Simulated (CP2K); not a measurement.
**TiBr2 under changes of volume**

One of the cells (24.681 Å³/atom); the others are scaled copies at fixed shape and fractional positions:

```
CELL_PARAMETERS angstrom
3.62900 0.00000 0.00000
-1.81450 3.14281 0.00000
0.00000 0.00000 6.49200
ATOMIC_POSITIONS crystal
Br 0.66667 0.33333 0.75000
Br 0.33333 0.66667 0.25000
Ti 0.00000 0.00000 0.00000
```

```yaml
Program: CP2K 2026.2
Functional: PBE
Potentials_or_basis: POTENTIAL_UZH Br GTH-PBE-q7, Ti GTH-PBE-q12; TZVP-MOLOPT-PBE-GTH basis
Density_cutoff: 6123 eV
k_mesh: 8 × 8 × 4
Occupations: fermi-dirac, width 0.05 eV
Spin: no spin polarisation
```

```csv
volume (Å³/atom),energy over the lowest point (meV/atom),pressure (GPa),largest force (eV/Å)
23.200,?,?,?
23.694,2.66,1.6,0.252
24.187,0.00,0.4,0.095
24.681,0.83,-0.8,0.051
25.175,4.92,-1.8,0.185
25.668,11.91,-2.6,0.308
26.162,21.48,-3.4,0.422
```

Question: What does the run at 23.200 Å³/atom give?

Answer: Energy over the lowest point 9.58 meV/atom; pressure 3.0 GPa; largest force 0.423 eV/Å.

Worked out: A Birch-Murnaghan fit of order 3 (a polynomial in V^(-2/3)) to the other rows has its minimum at 24.31 Å³/atom with B0 = V·E''(V) = 55 GPa and B' = 4.1 at fixed shape and positions, which overstates the stiffness. It gives 9.30 meV/atom at 23.200 Å³/atom, against the run's 9.58, and -dE/dV = 2.8 GPa, against 3.0.

Energies are extrapolated to zero smearing.

Caveats: the cell's inner coordinates are idealised or old, which leaves forces on the atoms; this functional lacks dispersion, which binds the layers, so the pressure and a relaxed spacing across them are unreliable; the basis of atomic orbitals isn't converged, which shifts pressures, moduli and gaps.

Cost: 7 timed runs behind this (PBE single point; inputs of 3 atoms) needed 31 to 47 s of wall time each (median 35 s), on one thread of Intel Xeon at 2.7 GHz. Launch command: `OMP_NUM_THREADS=1 cp2k.psmp -i tibr2_eos.inp -o tibr2_eos.out`. The hosts were shared, so the times are rough.
